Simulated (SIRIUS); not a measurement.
# NbRu (P1) in SIRIUS: reference runs


Program: SIRIUS 7.10.0. These are calculated values, not measurements. Logs are shortened: lines on timing, memory, paths and dates and some standing lists are left out, and cuts for length are marked. The log counts tension as positive stress, the text compression.

## Step 1: The cell of the first run

The typed cell holds 2 atoms: a = 2.847 Å, b = 2.847 Å, c = 4.237 Å, α = 90.16°, β = 90.16°, γ = 70.21°.

The cell comes from a database or a generator and needn't be the stable form of this composition.

## Step 2: Single point, PBE (all Ru atoms moved 0.1 Å in one direction)

File sirius.json:

```json
{
  "control": {
    "processing_unit": "cpu",
    "verbosity": 2,
    "num_bands_to_print": 23,
    "print_forces": true,
    "print_stress": true
  },
  "parameters": {
    "electronic_structure_method": "pseudopotential",
    "xc_functionals": ["XC_GGA_X_PBE", "XC_GGA_C_PBE"],
    "gk_cutoff": 9.2,
    "pw_cutoff": 18.4,
    "ngridk": [10, 10, 6],
    "shiftk": [0, 0, 0],
    "smearing": "fermi_dirac",
    "smearing_width": 0.0018374661,
    "num_bands": 23,
    "num_mag_dims": 0,
    "num_dft_iter": 100,
    "energy_tol": 1e-08,
    "density_tol": 1e-06
  },
  "iterative_solver": {
    "type": "davidson",
    "min_tolerance": 1e-09,
    "tolerance_scale": [0.1, 0.25]
  },
  "mixer": {
    "type": "anderson",
    "beta": 0.7,
    "max_history": 8
  },
  "settings": {
    "tol_ne": 1e-10,
    "pseudo_grid_cutoff": 6.5
  },
  "unit_cell": {
    "lattice_vectors": [
      [0.818096287694, -0.575081267353, 0.0],
      [0.818096287694, 0.575081267353, 0.0],
      [-0.005088771496, 0.0, 1.488383216522]
    ],
    "lattice_vectors_scale": 5.379618599,
    "atom_coordinate_units": "lattice",
    "atom_types": ["Nb", "Ru"],
    "atom_files": {
      "Nb": "Nb.json",
      "Ru": "Ru.json"
    },
    "atoms": {
      "Nb": [
        [0.01236277, 0.00122594, 0.99196641]
      ],
      "Ru": [
        [0.48763723, 0.49877406, 0.50803359]
      ]
    }
  }
}
```

Potentials or basis: PseudoDojo 0.4.1 PBE standard (scalar relativistic).

Started as:

```bash
upf_to_json Nb.upf
upf_to_json Ru.upf
OMP_NUM_THREADS=1 sirius.scf --input=sirius.json --output=out.json --task=0
```

The log of the run:

```text
[info] SIRIUS version : 7.10.0
[info] number of MPI ranks           : 1
[info] MPI grid                      : 1 1
[info] maximum number of OMP threads : 1
[fft] FFT context for density and potential
[fft] =====================================
[fft]   comm size                             : 1
[fft]   plane wave cutoff                     : 18.4
[fft]   grid size                             : 36 36 50   total : 64800
[fft]   grid limits                           : -17 18   -17 18   -24 25
[fft]   number of G-vectors within the cutoff : 11485
[fft]   local number of G-vectors             : 11485
[fft]   number of G-shells                    : 5983
[fft] FFT context for coarse grid
[fft] =====================================
[fft]   comm size                             : 1
[fft]   plane wave cutoff                     : 18.4
[fft]   grid size                             : 36 36 50   total : 64800
[fft]   grid limits                           : -17 18   -17 18   -24 25
[fft]   number of G-vectors within the cutoff : 11485
[fft]   local number of G-vectors             : 11485
[fft]   number of G-shells                    : 5983
[unit cell] lattice vectors
[unit cell]   a1 :       4.4010460051     -3.0937178818      0.0000000000
[unit cell]   a2 :       4.4010460051      3.0937178818      0.0000000000
[unit cell]   a3 :      -0.0273756498      0.0000000000      8.0069340340
[unit cell] reciprocal lattice vectors
[unit cell]   b1 :       0.7138286330     -1.0154748344      0.0024405750
[unit cell]   b2 :       0.7138286330      1.0154748344      0.0024405750
[unit cell]   b3 :      -0.0000000000      0.0000000000      0.7847180057
[unit cell] unit cell volume :       218.03833759 [a.u.^3]
[unit cell] 1/sqrt(omega)    :         0.06772259
[unit cell] MT volume        :         0.00000000 ( 0.00%)
[unit cell] IT volume        :       218.03833759 (100.00%)
[unit cell] number of atom types : 2
[unit cell] type id : 0 symbol : Nb mt_radius :  16.790000 num_atoms : 1
[unit cell] type id : 1 symbol : Ru mt_radius :  15.830000 num_atoms : 1
[unit cell] total number of atoms : 2
[unit cell] number of symmetry classes : 2
[unit cell] number of PAW atoms : 0
[unit cell] atom id  type id  class id             position                      vector_field
[unit cell] ------------------------------------------------------------------------------------------
[unit cell]      0        0        0      0.01236   0.00123   0.99197      0.00000   0.00000   0.00000
[unit cell]      1        1        1      0.48764   0.49877   0.50803      0.00000   0.00000   0.00000
[unit cell] atom id         position (Cartesian, a.u.)
[unit cell] ---------------------------------------------
[... 329 lines left out ...]
[find] xc contribution                :     -30.12415310
[find] ewald contribution             :    -127.56343392
[find] PAW contribution               :       0.00000000
[find] smearing (-TS)                 :      -0.00069769
[find] SCF correction                 :       0.00000183
[find] Total energy                   :    -163.37151642 (Ha),    -326.74303284 (Ry)
[find] Free energy (E-TS)             :    -163.37221411 (Ha),    -326.74442823 (Ry)
[find] band gap (eV)                  :       0.00000000
[find] Efermi                         :       0.74075322
[find] iteration : 11, RMS : 1.445843335777e-07, energy difference : 3.418136884648e-09
[find] Hartree energy of density residual : 1.689264174393e-11
[find] bands are converged : true
[find] iterative solver converged : true
[find] converged after 12 SCF iterations!
[find] Charges and magnetic moments
[find] --------------------------------------------------------------------------------
[find] total charge          : 29.000000
[find] Energy
[find] --------------------------------------------------------------------------------
[find] valence_eval_sum               :      -5.43764446
[find] <rho|V^{XC}>                   :     -23.88504827
[find] <rho|E^{XC}>                   :     -30.12415310
[find] <mag|B^{XC}>                   :       0.00000000
[find] <rho|V^{H}>                    :      48.26267007
[find] one-electron contribution      :     -29.81526626 (Ha),     -59.63053253 (Ry)
[find] hartree contribution           :      24.13133503
[find] xc contribution                :     -30.12415310
[find] ewald contribution             :    -127.56343392
[find] PAW contribution               :       0.00000000
[find] smearing (-TS)                 :      -0.00069769
[find] SCF correction                 :       0.00000183
[find] Total energy                   :    -163.37151642 (Ha),    -326.74303284 (Ry)
[find] Free energy (E-TS)             :    -163.37221411 (Ha),    -326.74442823 (Ry)
[find] band gap (eV)                  :       0.00000000
[find] Efermi                         :       0.74075322
[ground_state] === stress tensor components [kbar] ===
[ground_state] === stress_kin ===
[ground_state] -45783.419254    1.707209    3.301347
[ground_state]     1.707209-45676.145943    8.057818
[ground_state]     3.301347    8.057818-45522.935969
[ground_state] === stress_har ===
[ground_state] -10281.257320  -24.022708   -2.843415
[ground_state]   -24.022708-11488.999618  -31.845466
[ground_state]    -2.843415  -31.845466-10791.369749
[ground_state] === stress_ewald ===
[ground_state] 59773.854347  -48.386900   -6.280323
[ground_state]   -48.38690056596.615157  -94.375551
[ground_state]    -6.280323  -94.37555155757.301647
[ground_state] === stress_vloc ===
[ground_state] 15233.617726   70.244766    6.251245
[ground_state]    70.24476619425.055335  114.456161
[ground_state]     6.251245  114.45616119370.882715
[ground_state] === stress_xc ===
[ground_state] -8049.635257   -0.045106   -0.016738
[ground_state]    -0.045106-8055.979339   -0.117240
[ground_state]    -0.016738   -0.117240-8059.201111
[ground_state] === stress_core ===
[ground_state] 18262.457865   -0.043461   -0.097760
[ground_state]    -0.04346118253.663424   -0.266303
[ground_state]    -0.097760   -0.26630318245.340420
[ground_state] === stress_nonloc ===
[ground_state] -29129.978715    0.145629    0.317131
[ground_state]     0.145629-29040.655363    2.207717
[ground_state]     0.317131    2.207717-28985.417834
[ground_state] === stress_us_nl ===
[ground_state] -29129.978715    0.145629    0.317131
[ground_state]     0.145629-29040.655363    2.207717
[ground_state]     0.317131    2.207717-28985.417834
[ground_state] === stress_total ===
[ground_state]    25.639392   -0.400570    0.631488
[ground_state]    -0.400570   13.553652   -1.882864
[ground_state]     0.631488   -1.882864   14.600118
[ground_state] ==== total Forces in Ha/bohr =====
[ground_state] atom:    0, force:      -0.0035134      0.0025445      0.0119476
[ground_state] atom:    1, force:       0.0035134     -0.0025447     -0.0119470
[ground_state] ==== ultrasoft contribution from Qij =====
[ground_state] atom:    0, force:       0.0000000      0.0000000      0.0000000
[ground_state] atom:    1, force:       0.0000000      0.0000000      0.0000000
[ground_state] ==== non-local contribution from Beta-projector =====
[ground_state] atom:    0, force:       0.0008974     -0.0064278     -0.0163856
[ground_state] atom:    1, force:      -0.0024089      0.0134802      0.0243549
[ground_state] ==== contribution from local potential =====
[ground_state] atom:    0, force:       0.0230280     -0.1366436     -1.2179739
[ground_state] atom:    1, force:      -0.0214208      0.1298330      1.2097858
[ground_state] ==== contribution from core density =====
[ground_state] atom:    0, force:      -0.0003841      0.0008009      0.0022362
[ground_state] atom:    1, force:       0.0002882     -0.0010427     -0.0020177
[ground_state] ==== Ewald forces from ions =====
[ground_state] atom:    0, force:      -0.0270548      0.1448150      1.2440715
[ground_state] atom:    1, force:       0.0270548     -0.1448150     -1.2440715
[~DFT_ground_state] local op. applied: 201057
[~DFT_ground_state] evp. work count: 35512.2
[~DFT_ground_state] number of iterative solver steps: 13736
```

Run time: 7.7 min. Hardware: 1 thread of Arm Neoverse V1, shared host; peak memory 1.8 GiB.

What came out:

```yaml
Free_energy: -4445.5844 eV
Pressure: -1.8 GPa
Largest_force: 0.654 eV/Å
Band_gap_on_the_k_mesh: none (metal or under the smearing width)
```

Forces in eV/Å, atoms in the order of the input:
```
Nb  -0.181  0.131  0.614
Ru   0.181 -0.131 -0.614
```
